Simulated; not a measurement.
**C5H8OS: one molecule under many settings**

How do the results and run time of C5H8OS respond when the settings are drawn wide?

Computed with an electronic-structure code, Gaussian basis. Level: the settings change from run to run.

### Step 1. The relaxed structure

The geometry comes from an earlier relaxation with PBE0-D4 in a triple-zeta def2 set; it is a stationary point, not always the lowest conformer.

15 atoms, charge 0, spin multiplicity 1.

Atoms are counted from 1 here; the program's logs count them from 0.

Bond lengths: O1–C2 1.205 Å, C2–C3 1.509 Å, C2–C7 1.510 Å, C3–C4 1.530 Å, C3–H8 1.098 Å, C3–H9 1.090 Å, C4–C5 1.517 Å, C4–H10 1.094 Å, C4–H11 1.095 Å, C5–S6 1.803 Å, C5–H12 1.095 Å, C5–H13 1.092 Å, S6–C7 1.810 Å, C7–H14 1.095 Å, C7–H15 1.089 Å. Angles: O1–C2–C3 122.6°, O1–C2–C7 121.7°, C3–C2–C7 115.7°, C2–C3–C4 113.2°, C2–C3–H8 107.4°, C2–C3–H9 108.0°, C4–C3–H8 108.9°, C4–C3–H9 111.2°, H8–C3–H9 108.0°, C3–C4–C5 112.6°, C3–C4–H10 109.3°, C3–C4–H11 109.0°, C5–C4–H10 109.1°, C5–C4–H11 109.5°, H10–C4–H11 107.2°, C4–C5–S6 112.3°, C4–C5–H12 111.2°, C4–C5–H13 111.0° and more.

### Step 2. wB97M-V/cc-pVTZ-DK

Set apart from the defaults: high accuracy.

in.yaml reads:

```yaml
crystal:
  periodic: [false, false, false]
  atoms:
    - {symbol: O, position_ang: [-1.346202, 0.896651, -2.048517]}
    - {symbol: C, position_ang: [-0.526253, 0.644720, -1.202196]}
    - {symbol: C, position_ang: [0.023104, -0.745071, -0.990907]}
    - {symbol: C, position_ang: [-0.182154, -1.263840, 0.433658]}
    - {symbol: C, position_ang: [0.386185, -0.326505, 1.482241]}
    - {symbol: S, position_ang: [-0.387622, 1.301195, 1.435001]}
    - {symbol: C, position_ang: [0.016515, 1.710721, -0.281197]}
    - {symbol: H, position_ang: [1.099499, -0.707866, -1.204696]}
    - {symbol: H, position_ang: [-0.442539, -1.406922, -1.721810]}
    - {symbol: H, position_ang: [-1.251299, -1.400675, 0.618137]}
    - {symbol: H, position_ang: [0.290683, -2.247446, 0.527229]}
    - {symbol: H, position_ang: [1.469563, -0.214120, 1.366480]}
    - {symbol: H, position_ang: [0.201827, -0.708114, 2.488759]}
    - {symbol: H, position_ang: [1.102429, 1.801841, -0.389153]}
    - {symbol: H, position_ang: [-0.453747, 2.665443, -0.513028]}
basis:
  gaussian: {orbitals: cc-pVTZ-DK}
hamiltonian: {xc: {name: wB97M-V}}
accuracy: high
```

Run with:

```
dft run in.yaml --threads 2 --pin off --events-out ev --progress --plain --max-ram 22528MiB --backend cuda --devices 0, --max-vram 18GiB
```

Output:

```text
Functional definition: wB97M-V
  name "wB97M-V"
  cite "Mardirossian & Head-Gordon, J. Chem. Phys. 144, 214110 (2016) doi:10.1063/1.4952647"
  cite "Becke, J. Chem. Phys. 107, 8554 (1997) doi:10.1063/1.475007"
  cite "Vydrov & Van Voorhis, J. Chem. Phys. 133, 244103 (2010) doi:10.1063/1.3521275"
  # Of w^i u^j: cxij and so on, Table III.
  parameter omega = 0.3/bohr
  parameter cx = 0.15
  parameter cx01 = 1.007
  parameter cx10 = 0.259
  parameter css00 = 0.443
  parameter css04 = -1.437
  parameter css10 = -4.535
  parameter css20 = -3.390
  parameter css43 = 4.278
  parameter cos00 = 1.000
  parameter cos10 = 1.358
  parameter cos20 = 2.924
  parameter cos21 = -8.812
  parameter cos60 = -1.390
  parameter cos61 = 9.142
  parameter b = 6.0
  parameter c = 0.01
  gx(w, u) = 1 - cx + cx01*u + cx10*w
  gss(w, u) = css00 + css04*u^4 + css10*w + css20*w^2 + css43*w^4*u^3
  gos(w, u) = cos00 + cos10*w + (cos20 + cos21*u)*w^2 + (cos60 + cos61*u)*w^6
  exchange = spin_sum(e_x_unif_sr(omega)*gx(b97_w, b97_u_x)) + cx*exact_x_sr(omega) + exact_x_lr(omega)
  correlation = spin_sum(e_c_pw_mod_same_spin*gss(b97_w, b97_u_same))
      + integral(e_c_pw_mod_opposite_spin*gos(b97_w_opposite, b97_u_opposite)) + vv10(b, c)
5963 factors; integrals over basis functions are off by at most 2.1e-8 eV
596 factors; integrals over basis functions are off by at most 2.7e-9 eV
mean field evaluation 1: about -18224.0534 eV, gradient 5.4e1 eV
mean field evaluation 2: about -18225.0830 eV, gradient 5.4e1 eV
mean field evaluation 4: about -18229.9977 eV, gradient 3.7e0 eV
mean field evaluation 8: about -18230.2076 eV, gradient 2.6e-1 eV
mean field evaluation 16: about -18230.2079 eV, gradient 8.9e-4 eV
mean field -18230.20788422 eV, -669.9477828662 hartree, gradient 4.8e-8 eV, S^2 0.000000; 0 other end points of the search recorded, 0 dependent functions left out
reference -18230.20788944 eV, -669.9477830581 hartree; 31, 31 occupied and 295, 295 virtual orbitals, 5963 factors
Total energy: -18230.20788944 eV, -669.9477830581 hartree
Relativity: scalar
```

It took 22 s on 1 × H100 (card shared with other runs) with 2 threads of AMD EPYC 7R13, shared host; peak host memory 1.7 GiB.

### Step 3. B3LYP5/cc-pVDZ

This run has atoms shaken by 0.08 Å, a point charge of 1.00 e beside it.

in.yaml reads:

```yaml
crystal:
  periodic: [false, false, false]
  atoms:
    - {symbol: O, position_ang: [-1.335112, 0.847927, -2.109116]}
    - {symbol: C, position_ang: [-0.612374, 0.633730, -1.168194]}
    - {symbol: C, position_ang: [0.003785, -0.696183, -0.957653]}
    - {symbol: C, position_ang: [-0.111377, -1.383118, 0.495508]}
    - {symbol: C, position_ang: [0.404103, -0.264434, 1.478275]}
    - {symbol: S, position_ang: [-0.409312, 1.261240, 1.383257]}
    - {symbol: C, position_ang: [-0.048305, 1.821372, -0.108863]}
    - {symbol: H, position_ang: [1.077777, -0.702515, -1.183144]}
    - {symbol: H, position_ang: [-0.620895, -1.502530, -1.656450]}
    - {symbol: H, position_ang: [-1.231184, -1.400816, 0.529403]}
    - {symbol: H, position_ang: [0.371594, -2.308824, 0.570151]}
    - {symbol: H, position_ang: [1.441430, -0.237756, 1.404387]}
    - {symbol: H, position_ang: [0.201267, -0.803431, 2.491363]}
    - {symbol: H, position_ang: [1.148784, 1.718333, -0.203633]}
    - {symbol: H, position_ang: [-0.424583, 2.644957, -0.403891]}
basis:
  gaussian: {orbitals: cc-pVDZ, point_charges: [{charge: 1.00, position_ang: [4.275, -0.692, 0.061]}]}
hamiltonian: {xc: {name: B3LYP5}}
output: {forces: true}
```

Run with:

```
dft run in.yaml --threads 2 --pin off --events-out ev --progress --plain --max-ram 22528MiB --backend cpu
```

Output:

```text
Functional definition: B3LYP5
  name "B3LYP5"
  cite "Stephens, Devlin, Chabalowski & Frisch, J. Phys. Chem. 98, 11623 (1994) doi:10.1021/j100096a001"
  cite "Becke, Phys. Rev. A 38, 3098 (1988) doi:10.1103/PhysRevA.38.3098"
  cite "Lee, Yang & Parr, Phys. Rev. B 37, 785 (1988) doi:10.1103/PhysRevB.37.785"
  cite "Vosko, Wilk & Nusair, Can. J. Phys. 58, 1200 (1980) doi:10.1139/p80-159"
  parameter a0 = 0.2
  parameter ax = 0.72
  parameter ac = 0.81
  exchange = (1 - a0 - ax)*slater_x + ax*b88_x + a0*exact_x
  correlation = (1 - ac)*vwn5_c + ac*lyp_c
1320 factors; integrals over basis functions are off by at most 1.2e-3 eV
mean field evaluation 1: about -18179.9553 eV, gradient 6.3e1 eV
mean field evaluation 2: about -18173.5466 eV, gradient 8.4e1 eV
mean field evaluation 4: about -18189.1671 eV, gradient 6.7e0 eV
mean field evaluation 8: about -18189.5906 eV, gradient 5.7e-1 eV
mean field evaluation 16: about -18189.5914 eV, gradient 2.0e-4 eV
mean field -18189.59137234 eV, -668.4551535855 hartree, gradient 8.5e-5 eV, S^2 0.000000; 0 other end points of the search recorded, 0 dependent functions left out
the calculation of the forces begins
reference -18189.59162560 eV, -668.4551628926 hartree; 31, 31 occupied and 111, 111 virtual orbitals, 1320 factors
Total energy: -18189.59162560 eV, -668.4551628926 hartree
Atom 0 at    -1.335112     0.847927    -2.109116 Å, force    -0.249295     0.337421     0.488021 eV/Å
Atom 1 at    -0.612374     0.633730    -1.168194 Å, force     1.158556     2.182186     0.027229 eV/Å
Atom 2 at     0.003785    -0.696183    -0.957653 Å, force    -1.480944    -4.973886    -0.336477 eV/Å
Atom 3 at    -0.111377    -1.383118     0.495508 Å, force    -2.063870     5.297279    -1.770443 eV/Å
Atom 4 at     0.404103    -0.264434     1.478275 Å, force    -2.386914    -4.693585     1.591271 eV/Å
Atom 5 at    -0.409312     1.261240     1.383257 Å, force    -2.776393     0.426954     6.264541 eV/Å
Atom 6 at    -0.048305     1.821372    -0.108863 Å, force     5.856171    -8.372726    -4.225839 eV/Å
Atom 7 at     1.077777    -0.702515    -1.183144 Å, force     0.225454     0.277755    -0.638792 eV/Å
Atom 8 at    -0.620895    -1.502530    -1.656450 Å, force     1.946041     2.167460     1.056716 eV/Å
Atom 9 at    -1.231184    -1.400816     0.529403 Å, force     0.674833    -0.758657     0.927989 eV/Å
Atom 10 at     0.371594    -2.308824     0.570151 Å, force     0.814717    -1.762235     0.111469 eV/Å
Atom 11 at     1.441430    -0.237756     1.404387 Å, force     2.837812     0.532502    -0.279367 eV/Å
Atom 12 at     0.201267    -0.803431     2.491363 Å, force     0.267092     1.653383    -0.919570 eV/Å
Atom 13 at     1.148784     1.718333    -0.203633 Å, force    -2.037579     0.931130    -0.447660 eV/Å
Atom 14 at    -0.424583     2.644957    -0.403891 Å, force    -2.766447     6.727578    -1.854785 eV/Å
Dipole moment:     0.048604    -0.225184     0.252820 e Å
```

Run time: 6.5 s. Hardware: 2 threads of AMD EPYC 7R13, shared host.

Largest force 11.057 eV/Å, dipole 1.64 D.

### Step 4. B3LYP/aug-pcseg-2

Set apart from the defaults: density fitting with cc-pVTZ-jkfit, D3(BJ) with three-body dispersion, the search for lower states set to full.

in.yaml reads:

```yaml
crystal:
  periodic: [false, false, false]
  atoms:
    - {symbol: O, position_ang: [-1.346202, 0.896651, -2.048517]}
    - {symbol: C, position_ang: [-0.526253, 0.644720, -1.202196]}
    - {symbol: C, position_ang: [0.023104, -0.745071, -0.990907]}
    - {symbol: C, position_ang: [-0.182154, -1.263840, 0.433658]}
    - {symbol: C, position_ang: [0.386185, -0.326505, 1.482241]}
    - {symbol: S, position_ang: [-0.387622, 1.301195, 1.435001]}
    - {symbol: C, position_ang: [0.016515, 1.710721, -0.281197]}
    - {symbol: H, position_ang: [1.099499, -0.707866, -1.204696]}
    - {symbol: H, position_ang: [-0.442539, -1.406922, -1.721810]}
    - {symbol: H, position_ang: [-1.251299, -1.400675, 0.618137]}
    - {symbol: H, position_ang: [0.290683, -2.247446, 0.527229]}
    - {symbol: H, position_ang: [1.469563, -0.214120, 1.366480]}
    - {symbol: H, position_ang: [0.201827, -0.708114, 2.488759]}
    - {symbol: H, position_ang: [1.102429, 1.801841, -0.389153]}
    - {symbol: H, position_ang: [-0.453747, 2.665443, -0.513028]}
basis:
  gaussian: {orbitals: aug-pcseg-2, fitting: {mean_field: cc-pVTZ-jkfit}}
hamiltonian: {xc: {name: B3LYP}, dispersion: d3bjatm}
scf: {lower_state_search: full}
```

Run with:

```
dft run in.yaml --threads 2 --pin off --events-out ev --progress --plain --max-ram 22528MiB --backend cuda --devices 0, --max-vram 18GiB
```

Output:

```text
Functional definition: B3LYP
  name "B3LYP"
  cite "Stephens, Devlin, Chabalowski & Frisch, J. Phys. Chem. 98, 11623 (1994) doi:10.1021/j100096a001"
  cite "Becke, Phys. Rev. A 38, 3098 (1988) doi:10.1103/PhysRevA.38.3098"
  cite "Lee, Yang & Parr, Phys. Rev. B 37, 785 (1988) doi:10.1103/PhysRevB.37.785"
  cite "Vosko, Wilk & Nusair, Can. J. Phys. 58, 1200 (1980) doi:10.1139/p80-159"
  parameter a0 = 0.2
  parameter ax = 0.72
  parameter ac = 0.81
  exchange = (1 - a0 - ax)*slater_x + ax*b88_x + a0*exact_x
  correlation = (1 - ac)*vwn_rpa_c + ac*lyp_c
835 factors; integrals over basis functions are off by at most 8.9e-1 eV
mean field evaluation 1: about -18185.5348 eV, gradient 8.6e1 eV
mean field evaluation 2: about -18185.5364 eV, gradient 8.6e1 eV
mean field evaluation 4: about -18201.4647 eV, gradient 1.6e1 eV
mean field evaluation 8: about -18201.9955 eV, gradient 1.9e-1 eV
mean field evaluation 16: about -18201.9957 eV, gradient 1.6e-4 eV
mean field -18201.99570393 eV, -668.9110043635 hartree, gradient 4.2e-5 eV, S^2 0.000000; 0 other end points of the search recorded, 0 dependent functions left out
reference -18201.99605487 eV, -668.9110172605 hartree; 31, 31 occupied and 479, 479 virtual orbitals, 835 factors
Total energy: -18202.73024337 eV, -668.9379981902 hartree
```

It took 4.4 s on 1 × H100 (card shared with other runs) with 2 threads of AMD EPYC 7R13, shared host; peak host memory 0.97 GiB.

### Step 5. r2SCAN/cc-pVTZ

This run has multiplicity 3, rVV10 dispersion.

in.yaml: that of step 4 with these lines changed.

```diff
@@ -19,4 +19,5 @@
 basis:
-  gaussian: {orbitals: aug-pcseg-2, fitting: {mean_field: cc-pVTZ-jkfit}}
-hamiltonian: {xc: {name: B3LYP}, dispersion: d3bjatm}
-scf: {lower_state_search: full}
+  gaussian: {orbitals: cc-pVTZ}
+magnetization: {spin_polarized: true, initial_magnetization: 2}
+hamiltonian: {xc: {name: r2SCAN}, dispersion: rvv10}
+output: {forces: true}
```

Launched as before.

Output:

```text
Functional definition: r2SCAN+rVV10
  name "r2SCAN+rVV10"
  cite "Furness, Kaplan, Ning, Perdew & Sun, J. Phys. Chem. Lett. 11, 8208 (2020) doi:10.1021/acs.jpclett.0c02405"
  cite "Furness, Kaplan, Ning, Perdew & Sun, J. Phys. Chem. Lett. 11, 9248 (2020) doi:10.1021/acs.jpclett.0c03077"
  cite "Vydrov & Van Voorhis, J. Chem. Phys. 133, 244103 (2010) doi:10.1063/1.3521275"
  cite "Sabatini, Gorni & de Gironcoli, Phys. Rev. B 87, 041108(R) (2013) doi:10.1103/PhysRevB.87.041108"
  cite "Ning et al., Phys. Rev. B 106, 075422 (2022) doi:10.1103/PhysRevB.106.075422"
  parent "r2scan"
  parameter k0 = 0.174
  parameter k1 = 0.065
  parameter a1 = 4.9479
  exchange = r2scan_x(k0 = k0, k1 = k1, a1 = a1)
  correlation = r2scan_c + rvv10(11.95, 0.0093)
1735 factors; their error is unknown
mean field evaluation 1: about -18167.9486 eV, gradient 6.7e1 eV
mean field evaluation 2: about -17926.3362 eV, gradient 2.0e2 eV
mean field evaluation 4: about -18166.0962 eV, gradient 6.7e1 eV
mean field evaluation 8: about -18190.4539 eV, gradient 1.6e0 eV
mean field evaluation 16: about -18190.4336 eV, gradient 1.9e-2 eV
mean field -18190.43363420 eV, -668.4861061382 hartree, gradient 6.7e-5 eV, S^2 2.009702; 1 other end points of the search recorded, 0 dependent functions left out
the calculation of the forces begins
reference -18190.43364804 eV, -668.4861066467 hartree; 32, 30 occupied and 294, 296 virtual orbitals, 1735 factors
Total energy: -18190.43364804 eV, -668.4861066467 hartree
Atom 0 at    -1.346202     0.896651    -2.048517 Å, force    -3.851495     1.329451    -3.701987 eV/Å
Atom 1 at    -0.526253     0.644720    -1.202196 Å, force     3.770652    -1.220241     3.358883 eV/Å
Atom 2 at     0.023104    -0.745071    -0.990907 Å, force     0.119428    -0.103405     0.039014 eV/Å
Atom 3 at    -0.182154    -1.263840     0.433658 Å, force    -0.323431     0.038676    -0.307273 eV/Å
Atom 4 at     0.386185    -0.326505     1.482241 Å, force     0.270914    -0.272322     0.206131 eV/Å
Atom 5 at    -0.387622     1.301195     1.435001 Å, force    -0.207626     0.429836     0.665577 eV/Å
Atom 6 at     0.016515     1.710721    -0.281197 Å, force    -0.255838    -0.035759    -0.438009 eV/Å
Atom 7 at     1.099499    -0.707866    -1.204696 Å, force     0.224646    -0.161434     0.002691 eV/Å
Atom 8 at    -0.442539    -1.406922    -1.721810 Å, force     0.016390    -0.018679     0.042539 eV/Å
Atom 9 at    -1.251299    -1.400675     0.618137 Å, force    -0.044082    -0.010121    -0.005277 eV/Å
Atom 10 at     0.290683    -2.247446     0.527229 Å, force     0.107420     0.031354     0.056337 eV/Å
Atom 11 at     1.469563    -0.214120     1.366480 Å, force     0.045573     0.034654    -0.066092 eV/Å
Atom 12 at     0.201827    -0.708114     2.488759 Å, force     0.018100     0.047526    -0.037758 eV/Å
Atom 13 at     1.102429     1.801841    -0.389153 Å, force     0.076655    -0.117169     0.102450 eV/Å
Atom 14 at    -0.453747     2.665443    -0.513028 Å, force     0.032693     0.027636     0.082773 eV/Å
Dipole moment:     0.436367    -0.284284     0.303732 e Å
```

Run time: 9.5 s. Hardware: 1 × H100 (card shared with other runs) with 2 threads of AMD EPYC 7R13, shared host; peak host memory 0.96 GiB.

Largest force 5.505 eV/Å, dipole 2.90 D, ⟨S²⟩ 2.010.

### Step 6. PBE-QIDH/def2-TZVPP

in.yaml: that of step 5 with these lines changed.

```diff
@@ -19,5 +19,4 @@
 basis:
-  gaussian: {orbitals: cc-pVTZ}
-magnetization: {spin_polarized: true, initial_magnetization: 2}
-hamiltonian: {xc: {name: r2SCAN}, dispersion: rvv10}
+  gaussian: {orbitals: def2-TZVPP}
+hamiltonian: {xc: {name: PBE-QIDH}}
 output: {forces: true}
```

The command is unchanged.

Output:

```text
Functional definition: PBE-QIDH
  name "PBE-QIDH"
  cite "Brémond, Sancho-García, Pérez-Jiménez & Adamo, J. Chem. Phys. 141, 031101 (2014) doi:10.1063/1.4890314"
  cite "Perdew, Burke & Ernzerhof, Phys. Rev. Lett. 77, 3865 (1996) doi:10.1103/PhysRevLett.77.3865"
  parameter a = 3^(-1/3)
  parameter c = 1/3
  exchange = (1 - a)*pbe_x + a*exact_x
  correlation = (1 - c)*pbe_c + c*(mp2_os + mp2_ss)
2027 factors; integrals over basis functions are off by at most 1.1e-3 eV
mean field evaluation 1: about -18167.0906 eV, gradient 5.0e1 eV
mean field evaluation 2: about -18167.3843 eV, gradient 4.9e1 eV
mean field evaluation 4: about -18172.7438 eV, gradient 6.4e0 eV
mean field evaluation 8: about -18172.8422 eV, gradient 6.9e-1 eV
mean field evaluation 16: about -18172.8438 eV, gradient 1.3e-3 eV
mean field -18172.84380969 eV, -667.8396920101 hartree, gradient 5.8e-6 eV, S^2 0.000000; 0 other end points of the search recorded, 0 dependent functions left out
11 core orbitals not correlated: weight in the atoms' cores, before any rotation towards them, 1.000 or more for the frozen orbitals, at most 0.000 for the correlated occupied ones
reference -18172.84382246 eV, -667.8396924795 hartree; 20, 20 occupied and 309, 309 virtual orbitals, 2027 factors
second order -37.93511396 eV of doubles, -0.00000000 eV of singles
the calculation of the forces begins
Total energy: -18185.48886045 eV, -668.3043890544 hartree
Atom 0 at    -1.346202     0.896651    -2.048517 Å, force     0.087970    -0.029288     0.089302 eV/Å
Atom 1 at    -0.526253     0.644720    -1.202196 Å, force    -0.001239    -0.006450     0.034274 eV/Å
Atom 2 at     0.023104    -0.745071    -0.990907 Å, force     0.078897    -0.035413    -0.047080 eV/Å
Atom 3 at    -0.182154    -1.263840     0.433658 Å, force    -0.068410    -0.070111     0.003990 eV/Å
Atom 4 at     0.386185    -0.326505     1.482241 Å, force     0.064844     0.038022     0.042074 eV/Å
Atom 5 at    -0.387622     1.301195     1.435001 Å, force     0.090454    -0.117317    -0.166096 eV/Å
Atom 6 at     0.016515     1.710721    -0.281197 Å, force     0.043942     0.033213     0.036067 eV/Å
Atom 7 at     1.099499    -0.707866    -1.204696 Å, force    -0.181387     0.004852     0.045569 eV/Å
Atom 8 at    -0.442539    -1.406922    -1.721810 Å, force     0.065832     0.114200     0.120797 eV/Å
Atom 9 at    -1.251299    -1.400675     0.618137 Å, force     0.173734     0.039383    -0.028157 eV/Å
Atom 10 at     0.290683    -2.247446     0.527229 Å, force    -0.072639     0.176175    -0.021696 eV/Å
Atom 11 at     1.469563    -0.214120     1.366480 Å, force    -0.185126    -0.015041     0.004070 eV/Å
Atom 12 at     0.201827    -0.708114     2.488759 Å, force     0.024029     0.060687    -0.166292 eV/Å
Atom 13 at     1.102429     1.801841    -0.389153 Å, force    -0.187589    -0.034944     0.020473 eV/Å
Atom 14 at    -0.453747     2.665443    -0.513028 Å, force     0.066687    -0.157967     0.032705 eV/Å
Dipole moment:     0.553681    -0.369494     0.261527 e Å
```

Wall time 11 s (1 × H100 (card shared with other runs) with 2 threads of AMD EPYC 7R13, shared host); peak host memory 1.9 GiB.

Largest force 0.223 eV/Å, dipole 3.44 D.

### Step 7. PBEsol/def2-TZVPD

This run has multiplicity 3, restricted open-shell orbitals, D4 dispersion.

in.yaml: that of step 6 with these lines changed.

```diff
@@ -19,4 +19,5 @@
 basis:
-  gaussian: {orbitals: def2-TZVPP}
-hamiltonian: {xc: {name: PBE-QIDH}}
+  gaussian: {orbitals: def2-TZVPD}
+magnetization: {spin_polarized: false, initial_magnetization: 2}
+hamiltonian: {xc: {name: PBEsol}, dispersion: d4}
 output: {forces: true}
```

Launched as before.

Output:

```text
Functional definition: PBEsol
  name "PBEsol"
  cite "Perdew et al., Phys. Rev. Lett. 100, 136406 (2008) doi:10.1103/PhysRevLett.100.136406"
  cite "Perdew, Burke & Ernzerhof, Phys. Rev. Lett. 77, 3865 (1996) doi:10.1103/PhysRevLett.77.3865"
  parent pbesol
  exchange = pbesol_x
  correlation = pbesol_c
1755 factors; their error is unknown
mean field evaluation 1: about -18108.9707 eV, gradient 1.0e2 eV
mean field evaluation 2: about -17587.8654 eV, gradient 3.3e2 eV
mean field evaluation 4: about -18118.6754 eV, gradient 7.7e1 eV
mean field evaluation 8: about -18137.2934 eV, gradient 2.0e0 eV
mean field evaluation 16: about -18137.2497 eV, gradient 9.7e-2 eV
mean field evaluation 32: about -18133.7440 eV, gradient 1.9e1 eV
mean field evaluation 64: about -18083.3128 eV, gradient 1.1e2 eV
mean field -18137.24976342 eV, -666.5316349363 hartree, gradient 8.1e-5 eV, S^2 2.000000; 5 other end points of the search recorded, 0 dependent functions left out
the calculation of the forces begins
reference -18137.24984509 eV, -666.5316379375 hartree; 32, 30 occupied and 311, 313 virtual orbitals, 1755 factors
Total energy: -18137.38865889 eV, -666.5367392508 hartree
Atom 0 at    -1.346202     0.896651    -2.048517 Å, force    -3.310048     1.176212    -3.124492 eV/Å
Atom 1 at    -0.526253     0.644720    -1.202196 Å, force     3.212453    -1.066410     2.741352 eV/Å
Atom 2 at     0.023104    -0.745071    -0.990907 Å, force    -0.056814     0.088820     0.463858 eV/Å
Atom 3 at    -0.182154    -1.263840     0.433658 Å, force    -0.130282     0.476918    -0.477701 eV/Å
Atom 4 at     0.386185    -0.326505     1.482241 Å, force    -0.055858    -0.093559    -0.125746 eV/Å
Atom 5 at    -0.387622     1.301195     1.435001 Å, force    -0.183256     0.303858     0.660260 eV/Å
Atom 6 at     0.016515     1.710721    -0.281197 Å, force    -0.402651    -0.492874    -0.286105 eV/Å
Atom 7 at     1.099499    -0.707866    -1.204696 Å, force     0.559965    -0.119434    -0.056385 eV/Å
Atom 8 at    -0.442539    -1.406922    -1.721810 Å, force    -0.151863    -0.202743    -0.207895 eV/Å
Atom 9 at    -1.251299    -1.400675     0.618137 Å, force    -0.392362    -0.067066     0.049092 eV/Å
Atom 10 at     0.290683    -2.247446     0.527229 Å, force     0.250821    -0.265986     0.100938 eV/Å
Atom 11 at     1.469563    -0.214120     1.366480 Å, force     0.425145     0.091991    -0.108960 eV/Å
Atom 12 at     0.201827    -0.708114     2.488759 Å, force    -0.048420    -0.038663     0.288631 eV/Å
Atom 13 at     1.102429     1.801841    -0.389153 Å, force     0.437920    -0.131336     0.078129 eV/Å
Atom 14 at    -0.453747     2.665443    -0.513028 Å, force    -0.154749     0.340271     0.005025 eV/Å
Dipole moment:     0.434384    -0.275391     0.341781 e Å
```

It took 11 s on 1 × H100 (card shared with other runs) with 2 threads of AMD EPYC 7R13, shared host; peak host memory 0.92 GiB.

Largest force 4.701 eV/Å, dipole 2.97 D.

(Part 1 of 2 ends here.)
